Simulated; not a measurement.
**MoS+ (doublet): trial inputs and their diagnosis**

3 inputs are run for MoS+ (doublet) as typed; the log has to tell whether the result can be used and what must change.

Computed with an electronic-structure code, Gaussian basis. Level: the settings change from run to run.

10 further runs of the same task are left out: 3 that didn't finish, 7 set aside as unsound or not needed.

### Step 1. The geometry

The geometry is a PBE0/def2-TZVP stationary point (not a proven minimum). No spin-orbit coupling is included. Elements past krypton take def2 core potentials.

2 atoms, charge 1, spin multiplicity 2.

Atoms are counted from 1 here; the program's logs count them from 0.

Bond lengths: Mo1–S2 2.025 Å.

### Step 2. Try 1

The input, in.yaml:

```yaml
crystal:
  periodic: [false, false, false]
  atoms:
    - {symbol: Mo, position_ang: [0.000000, 0.000000, 0.000000]}
    - {symbol: S, position_ang: [0.000000, 0.000000, 2.024800]}
basis:
  gaussian: {orbitals: def2-SVP}
total_charge: 1
magnetization: {spin_polarized: false, initial_magnetization: 1}
correlation: {method: full_ci, electrons: outside_noble_gas}
output: {forces: true}
```

Launch:

```console
dft run in.yaml --threads 1 --pin off --events-out ev --progress --plain --max-ram 2393MiB
```

The log of the run:

```text
Error: YAML parse error: error: line 10 column 23: unknown variant `full_ci`, expected one of mp2, rpa, ccsd, ccsd_t, bccd, bccd_t, ccsdt, ccsdt_q, ccsdt_q_b, ccsdtq, fci, sc_nevpt2, fic_nevpt4_sd, fic_mrcisd_q, fic_mrcisd_q_relaxed
  --> <input>:10:23
   |
 8 | total_charge: 1
 9 | magnetization: {spin_polarized: false, initial_magnetization: 1}
10 | correlation: {method: full_ci, electrons: outside_noble_gas}
   |                       ^ unknown variant `full_ci`, expected one of mp2, rpa, ccsd, ccsd_t, bccd, bccd_t, ccsdt, ccsdt_q, ccsdt_q_b, ccsdtq, fci, sc_nevpt2, fic_nevpt4_sd, fic_mrcisd_q, fic_mrcisd_q_relaxed
11 | output: {forces: true}
   |
```

Wall time 0.06 s (1 thread of AMD EPYC, shared host).

What is wrong: The run was refused. The method's name isn't one that the program knows. Cure: name one from the list in the message.

### Step 3. Try 2

The input, in.yaml:

```yaml
crystal:
  periodic: [false, false, false]
  atoms:
    - {symbol: Mo, position_ang: [0.000000, 0.000000, 0.000000]}
    - {symbol: S, position_ang: [0.000000, 0.000000, 2.024800]}
basis:
  gaussian: {orbitals: def2-SVP}
total_charge: 1
magnetization: {spin_polarized: false, initial_magnetization: 1}
correlation: {active_space: {ras: {orbitals: [9, 1, 34], electrons: 39, max_holes: 2, max_particles: 2}, fixed_orbitals: true}}
scf: {lower_state_search: light}
```

The command is unchanged.

The log of the run:

```text
Functional definition: HF
  name "HF"
  cite "Fock, Z. Phys. 61, 126 (1930) doi:10.1007/BF01340294"
  parent pbe
  exchange = exact_x
  correlation = 0
485 factors; integrals over basis functions are off by at most 1.3e-3 eV
mean field evaluation 1: about -12637.1904 eV, gradient 3.4e1 eV
mean field evaluation 2: about -12637.3205 eV, gradient 3.4e1 eV
mean field evaluation 4: about -12640.3795 eV, gradient 9.8e0 eV
mean field evaluation 8: about -12640.7753 eV, gradient 1.0e0 eV
mean field evaluation 16: about -12641.0782 eV, gradient 2.2e0 eV
mean field evaluation 32: about -12641.7099 eV, gradient 1.8e0 eV
mean field evaluation 64: about -12640.7933 eV, gradient 7.2e-3 eV
mean field evaluation 96: about -12641.6352 eV, gradient 3.5e-1 eV
mean field evaluation 128: about -12640.2031 eV, gradient 1.9e0 eV
mean field evaluation 160: about -12641.7137 eV, gradient 6.7e-1 eV
mean field evaluation 192: about -12641.7718 eV, gradient 2.1e0 eV
mean field evaluation 224: about -12641.6475 eV, gradient 1.7e-1 eV
mean field evaluation 256: about -12641.6075 eV, gradient 9.8e-1 eV
mean field evaluation 288: about -12638.0460 eV, gradient 1.8e1 eV
mean field evaluation 320: about -12638.5877 eV, gradient 1.6e0 eV
mean field evaluation 352: about -12641.6476 eV, gradient 2.6e-3 eV
mean field evaluation 384: about -12640.7931 eV, gradient 6.6e-2 eV
mean field -12641.79923207 eV, -464.5775528594 hartree, gradient 8.4e-7 eV, S^2 0.750000; 20 other end points of the search recorded, 0 dependent functions left out
reference -12641.79923207 eV, -464.5775528594 hartree; 15, 14 occupied and 34, 35 virtual orbitals, 485 factors
Error: 39 electrons in 44 orbitals form no window around the highest filled level of the reference
```

Run time: 18 s. Hardware: 1 thread of AMD EPYC, shared host.

Diagnosis: The run stopped with an error. The electron count of the restricted space is wrong. Fix: count the correlated electrons again.

### Step 4. Try 3

The input, in.yaml:

```yaml
crystal:
  periodic: [false, false, false]
  atoms:
    - {symbol: Mo, position_ang: [0.000000, 0.000000, 0.000000]}
    - {symbol: S, position_ang: [0.000000, 0.000000, 2.024800]}
basis:
  gaussian: {orbitals: def2-SVP}
total_charge: 1
magnetization: {spin_polarized: false, initial_magnetization: 1}
hamiltonian: {xc: hf}
symmetry: c1
output: {orbitals: {seedname: orbitals}}
```

Same command.

The log of the run:

```text
Error: YAML parse error: error: line 11 column 1: unknown field `symmetry`, expected one of crystal, accuracy, basis, kpoints, hamiltonian, magnetization, projection, total_charge, correlation, batch, efield, external_charges, scf, relax, neb, saddle, md, ramp, phonons, dielectric, real_time, elastic, magnetic_configurations, gw, evaluate, workflow, output, checkpoint, execution
  --> <input>:11:1
   |
 9 | magnetization: {spin_polarized: false, initial_magnetization: 1}
10 | hamiltonian: {xc: hf}
11 | symmetry: c1
   | ^ unknown field `symmetry`, expected one of crystal, accuracy, basis, kpoints, hamiltonian, magnetization, projection, total_charge, correlation, batch, efield, external_charges, scf, relax, neb, saddle, md, ramp, phonons, dielectric, real_time, elastic, magnetic_configurations, gw, evaluate, workflow, output, checkpoint, execution
12 | output: {orbitals: {seedname: orbitals}}
   |
```

Run time: 0.06 s. Hardware: 1 thread of AMD EPYC, shared host.

What is wrong: The run was refused. The input holds a key that the program doesn't read here. Fix: remove it or spell it as the reference does.

### Step 5. How the runs ended

| try | level | ended | cause | time |
| --- | --- | --- | --- | --- |
| 1 | 'full_ci'/def2-SVP | refused | the method's name isn't one that the program knows | 0.06 s |
| 2 | CISD/def2-SVP | stopped by an error | the electron count of the restricted space is wrong | 18 s |
| 3 | HF/def2-SVP | refused | the input holds a key that the program doesn't read here | 0.06 s |

2 refused, 1 stopped by an error.
